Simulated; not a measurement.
**MgS: stress in a strained cell**

MgS is deformed so: equal xx and yy strain of -2 %. What stress and forces result, by LAPW, PAW and all-electron datasets made for the crystal?

Method: DFT LDA, scalar-relativistic.

### Step 1. The starting structure

Symmetry: Fm-3m, No. 225, cubic system. Conventional cell: a = 5.203 Å, b = 5.203 Å, c = 5.203 Å, α = 90.00°, β = 90.00°, γ = 90.00°. Mg (site symmetry m-3m) has 6 S at 2.60 Å as nearest neighbours. Around S (site symmetry m-3m) lie 6 Mg at 2.60 Å.

Coordinates:

```
Mg S
1.0
     0.00000    2.60165    2.60165
     2.60165    0.00000    2.60165
     2.60165    2.60165    0.00000
Mg S
1 1
Direct
  0.00000 0.00000 0.00000
  0.50000 0.50000 0.50000
```

Atoms are numbered in the order of the input: Mg1, S2.

### Step 2. The deformed structure

Space group Fm-3m before, I4/mmm after.

### Step 3. All-electron LAPW

The input, input.yaml:

```yaml
crystal:
  lattice:
    - [0.0, 2.549617, 2.60165]
    - [2.549617, 0.0, 2.60165]
    - [2.549617, 2.549617, 0.0]
  atoms:
    - { symbol: Mg, position: [0.0, 0.0, 0.0] }
    - { symbol: S, position: [0.5, 0.5, 0.5] }
kpoints:
  mp_grid: { grid: [8, 8, 8] }
  band_path:
    path:
      - [0.0, 0.0, 0.0]
      - [0.0, 0.5, 0.5]
      - [0.25, 0.75, 0.5]
      - [0.0, 0.5, 0.0]
      - [0.0, 0.0, 0.0]
      - [0.5, 0.5, 0.0]
      - [0.37005, 0.62995, 0.0]
      - [-0.37005, 0.37005, 0.0]
      - [0.0, 0.0, 0.0]
    npoints: 5
scf:
  occupations: { method: fermi_dirac, width: 0.01 }
hamiltonian:
  xc: lda
  pseudopotentials: { kind: all_electron, lapw: { basis_error: 0.00025 } }
output:
  forces: true
  stress: true
  eigenvalues: true
```

Launch:

```sh
$ dft run input.yaml --threads 1 --pin off --max-ram 3072MiB --backend cpu --events-out ev --progress --plain --runs-dir out
```

What it wrote, cut to the lines that bear on the results:

```text
LAPW: plane waves up to 7.718 Å⁻¹, error target 2.5e-4 eV per atom; small_component_spin mean_spin; Mg in spheres of 1.304 Å, 10 of its electrons in bands, Dirac shells []; S in spheres of 1.245 Å, 14 of its electrons in bands, Dirac shells []
[...]
Pseudopotentials: kind: all_electron
Pseudopotential: Mg, LAPW, valence charge 10, Koelling and Harmon's equation, gaussian nucleus
Pseudopotential: S, LAPW, valence charge 14, Koelling and Harmon's equation, gaussian nucleus
Functional definition: SPW92
[...]
Crystal: 2 atoms, lattice volume = 33.824 Å³
Basis set: ecut = 226.9448803091993 eV, 267 PW (Γ), exchange–correlation at level 2
Bands: 16, of which v1, the nominal top of the filled ones, is band 12 counted from 1 (11 counted from 0)
Symmetry: 16 space group operations
Space group: I4/mmm (ITA 139), of the structure as read, at distance tolerance 3.2e-5 Å
k-points: 59 of 512
[...]
SCF iter   1: F=—  HF=-16262.923753 eV  |F-HF|=—  |Δ(HF+E_count)|=         —  Δρ=4.08e-2  dr2=9.52e-1  ethr=3.97e-3  ⟨swp⟩=2.0  Hψ=6631  notcnv=0
[...]
the basis was enlarged: its passes take 66.9 KiB over the memory plan, 1 of 1 planned eigensolver slots
[...]
SCF iter   6: F=-16262.508558 eV  HF=-16262.508558 eV  |F-HF|=2.85e-8  |Δ(HF+E_count)|=   1.43e-8  Δρ=6.19e-6  dr2=8.47e-9  ethr=1.04e-9  ⟨swp⟩=2.2  Hψ=2611  notcnv=0
[...]
NSCF: frozen V_eff on 41 k-points
SCF converged after 6 iterations
Free energy (F): -16262.508558 eV
[...]
E sigma→0 (E₀):  -16262.508558 eV
Fermi energy:    8.328036 eV
[...]
--- Forces (eV/Å), atoms counted from 1 ---
  atom   1  Mg     0.00000000     0.00000000     0.00000000
  atom   2  S      0.00000000     0.00000000     0.00000000
[...]
--- Stress (GPa, compression-positive) ---
        0.663918       0.000000       0.000000
        0.000000       0.663918      -0.000000
        0.000000      -0.000000      -1.681663
  P = ⅓ Tr σ = -0.1179 GPa (-1.179 kbar)
--- Band table (eV; the first three rows and the last of 59) ---
  k-point 0: bands = ["-195.8114", "-141.4951", "-141.4946", "-141.4946", "-66.9267", "-34.3472", "-34.3432", "-34.3432", "-5.8910", "6.9684", "6.9684", "7.0547", "10.8030", "14.6282", "14.8421", "14.8421"]
[...]
```

It took 8.9 s on 1 thread of Arm Neoverse V2, shared host; peak memory 0.29 GiB.

Read from it: pressure -0.12 GPa; gap 2.55 eV, indirect from Γ to X.

### Step 4. PAW with frozen cores

The input, input.yaml:

```yaml
crystal:
  lattice:
    - [0.0, 2.549617, 2.60165]
    - [2.549617, 0.0, 2.60165]
    - [2.549617, 2.549617, 0.0]
  atoms:
    - { symbol: Mg, position: [0.0, 0.0, 0.0] }
    - { symbol: S, position: [0.5, 0.5, 0.5] }
kpoints:
  mp_grid: { grid: [8, 8, 8] }
scf:
  occupations: { method: fermi_dirac, width: 0.01 }
hamiltonian:
  xc: lda
  pseudopotentials: { kind: paw }
output:
  forces: true
  stress: true
  eigenvalues: true
  efg: { contact_densities: true }
  write_density: true
  write_potential: true
  elf: true
  volumetric_format: npy
```

Launch:

```sh
$ dft run input.yaml --threads 1 --pin off --max-ram 3072MiB --backend cpu --events-out ev --progress --plain --runs-dir out
```

What it wrote, cut to the lines that bear on the results:

```text
[...]
Pseudopotentials: kind: paw
Pseudopotential: Mg, paw, valence charge 10, recommended cutoff 420 eV (normal)
Pseudopotential: S, paw, valence charge 6, recommended cutoff 420 eV (normal)
[... 1 set-up line as earlier in the session ...]
[...]
Crystal: 2 atoms, lattice volume = 33.824 Å³
Basis set: ecut = 420 eV, 645 PW (Γ)
Bands: 12, of which v1, the nominal top of the filled ones, is band 8 counted from 1 (7 counted from 0)
[... 2 set-up lines as earlier in the session ...]
k-points: 59 of 512
[...]
SCF iter   1: F=—  HF=-2774.181628 eV  |F-HF|=—  |Δ(HF+E_count)|=         —  Δρ=6.87e-3  dr2=9.01e-3  ethr=1.77e-3  ⟨swp⟩=7.0  Hψ=4489  notcnv=0
[...]
SCF iter   6: F=-2774.175146 eV  HF=-2774.175146 eV  |F-HF|=9.11e-9  |Δ(HF+E_count)|=   1.28e-7  Δρ=4.93e-6  dr2=1.12e-8  ethr=6.25e-10  ⟨swp⟩=8.9  Hψ=4710  notcnv=0
[...]
Fermi energy:    7.993590 eV
[...]
--- Forces (eV/Å), atoms counted from 1 ---
  atom   1  Mg    -0.00000000     0.00000000     0.00000000
  atom   2  S      0.00000000    -0.00000000    -0.00000000
[...]
--- Stress (GPa, compression-positive) ---
        0.633691       0.000000       0.000000
        0.000000       0.633691       0.000000
        0.000000       0.000000      -1.706112
  P = ⅓ Tr σ = -0.1462 GPa (-1.462 kbar)
--- PAW observables at the nuclei: V_zz in 10²¹ V/m², potentials from the cell's mean, atoms counted from 1 ---
  atom   1  Mg V_zz =    +0.327125   η = 0.0000   by run symmetry: allowed
            electrostatic potential = -1100.830111 V   contact ρ = 7713.895132 e/Å³
  atom   2  S  V_zz =    +0.179177   η = 0.0000   by run symmetry: allowed
            electrostatic potential = -1634.124407 V   contact ρ = 19600.286469 e/Å³
--- Band table (eV; the first three rows and the last of 59) ---
  k-point 0: bands = ["-67.2697", "-34.6987", "-34.6942", "-34.6942", "-6.2262", "6.6350", "6.6350", "6.7214", "10.4681", "14.2920", "14.5060", "14.5060"]
[...]
```

It took 2.5 s on 1 thread of Arm Neoverse V2, shared host; peak memory 0.3 GiB.

Result: pressure -0.15 GPa; gap on the k mesh 2.55 eV; Vzz Mg1 0.33 (η = 0.00), S2 0.18 (η = 0.00) (10²¹ V/m²).

The fields are shown in the conventional cell of this run's space group, carried over from its grid by interpolation.

Density in a lattice plane of the grid's cell (edges 3.61 and 5.20 Å, at 0.000 of the third edge), which holds Mg and S.

Ten even steps from ' ' (0.04 e/Å³) to '@' (31.36 e/Å³):
```
**==..                      ..==
..                              
                                
                                
                                
                                
                                
                                
                                
                                
                                
                                
                                
                                
                                
                                
                                
..                              
**==..                      ..==
@@**::                      ::**
```
Columns run along the first of these edges and rows up along the second, over one cell in 16 and 20 even steps from the bottom left corner. Atoms in the plane (fractional): Mg at (0.00, 0.00), S at (0.00, 0.50).

ELF in the same plane.

Values, 12 rows by 8 columns:
```
0.40 0.31 0.04 0.10 0.10 0.10 0.04 0.31
0.08 0.05 0.07 0.06 0.05 0.06 0.07 0.05
0.72 0.62 0.30 0.07 0.03 0.07 0.30 0.62
0.87 0.84 0.68 0.24 0.05 0.24 0.68 0.84
0.47 0.77 0.82 0.46 0.10 0.46 0.82 0.77
0.01 0.51 0.84 0.54 0.12 0.54 0.84 0.51
0.47 0.77 0.82 0.46 0.10 0.46 0.82 0.77
0.87 0.84 0.68 0.24 0.05 0.24 0.68 0.84
0.72 0.62 0.30 0.07 0.03 0.07 0.30 0.62
0.08 0.05 0.07 0.06 0.05 0.06 0.07 0.05
0.40 0.31 0.04 0.10 0.10 0.10 0.04 0.31
0.17 0.40 0.06 0.11 0.12 0.11 0.06 0.40
```
Columns run along the first of these edges and rows up along the second, over one cell in 8 and 12 even steps from the bottom left corner. Atoms in the plane (fractional): Mg at (0.00, 0.00), S at (0.00, 0.50).

Both are smooth fields of the valence electrons: close to the nuclei they are not physical.

Maxima of ELF outside the ion cores: 0.88 in the shell around S, 0.8 Å from S.

### Step 5. All-electron PAW on datasets made for the crystal

Edit input.yaml of step 4 so:

```diff
@@ -14,3 +14,3 @@
   xc: lda
-  pseudopotentials: { kind: paw }
+  pseudopotentials: { kind: all_electron, datasets: crystal }
 output:
@@ -20,5 +20 @@
   efg: { contact_densities: true }
-  write_density: true
-  write_potential: true
-  elf: true
-  volumetric_format: npy
```

Launch:

```sh
$ dft run input.yaml --threads 1 --pin off --max-ram 3072MiB --backend cpu --events-out ev --progress --plain --runs-dir out
```

What it wrote, cut to the lines that bear on the results:

```text
[...]
[... 1 set-up line as earlier in the session ...]
Pseudopotential: Mg, paw, valence charge 10, recommended cutoff 200 eV (normal), Koelling and Harmon's equation, gaussian nucleus
Pseudopotential: S, paw, valence charge 6, recommended cutoff 200 eV (normal), Koelling and Harmon's equation, gaussian nucleus
[... 1 set-up line as earlier in the session ...]
[...]
Crystal: 2 atoms, lattice volume = 33.824 Å³
Basis set: ecut = 200 eV, 199 PW (Γ)
Bands: 8, of which v1, the nominal top of the filled ones, is band 4 counted from 1 (3 counted from 0)
[... 2 set-up lines as earlier in the session ...]
k-points: 59 of 512
[...]
SCF iter   1: F=—  HF=-16262.880182 eV  |F-HF|=—  |Δ(HF+E_count)|=         —  Δρ=4.22e-2  dr2=1.13e0  ethr=1.45e-2  ⟨swp⟩=2.2  Hψ=2875  notcnv=0
[...]
--- Forces (eV/Å), atoms counted from 1 ---
  atom   1  Mg    -0.00000000     0.00000000     0.00000000
  atom   2  S      0.00000000     0.00000000     0.00000000
[...]
--- Stress (GPa, compression-positive) ---
        0.664026       0.000000       0.000000
        0.000000       0.664026       0.000000
        0.000000       0.000000      -1.681744
  P = ⅓ Tr σ = -0.1179 GPa (-1.179 kbar)
  It holds what live shells' own plane waves past their cutoff add
--- PAW observables at the nuclei: V_zz in 10²¹ V/m², potentials from the cell's mean, atoms counted from 1 ---
  atom   1  Mg V_zz =    +0.349970   η = 0.0000   by run symmetry: allowed
            electrostatic potential = -1098.901308 V   contact ρ = 7718.175156 e/Å³
  atom   2  S  V_zz =    +0.178578   η = 0.0000   by run symmetry: allowed
            electrostatic potential = -1630.751637 V   contact ρ = 19618.056412 e/Å³
--- Band table (eV; the first three rows and the last of 59) ---
  k-point 0: bands = ["-5.8910", "6.9684", "6.9684", "7.0546", "10.8031", "14.6281"]
[...]
```

Run time: 3.7 s. Hardware: 1 thread of Arm Neoverse V2, shared host; peak memory 0.39 GiB.

This run gives: pressure -0.12 GPa; gap on the k mesh 2.55 eV; Vzz Mg1 0.35 (η = 0.00), S2 0.18 (η = 0.00) (10²¹ V/m²).

### Step 6. Stress and forces compared

Stress (GPa, compression positive):

```tsv
method	xx	yy	zz	yz	xz	xy
LAPW	0.66	0.66	-1.68	0.00	0.00	0.00
PAW	0.63	0.63	-1.71	0.00	0.00	0.00
crystal datasets	0.66	0.66	-1.68	0.00	0.00	0.00
```

| method | pressure (GPa) | gap on the k mesh (eV) | Vzz Mg1 (10²¹ V/m²) | Vzz S2 (10²¹ V/m²) | SCF cycles, all passes |
| --- | --- | --- | --- | --- | --- |
| LAPW | -0.12 | 2.55 | – | – | 6 |
| PAW | -0.15 | 2.55 | 0.33 | 0.18 | 6 |
| crystal datasets | -0.12 | 2.55 | 0.35 | 0.18 | 7 |

### Step 7. Summary of results

| quantity | value |
| --- | --- |
| pressure | LAPW -0.12, PAW -0.15, crystal datasets -0.12 GPa |
| largest shear or deviatoric stress (LAPW) | 1.56 GPa |

The largest part of the stress beyond the pressure is 1.56 GPa in size, in the zz component; the atoms are carried along and not relaxed. No run of the undeformed cell stands beside it, so the pressure holds what the given cell had before the change. PAW: stress within 0.03 GPa of LAPW. Crystal datasets: stress within 0.01 GPa of LAPW.
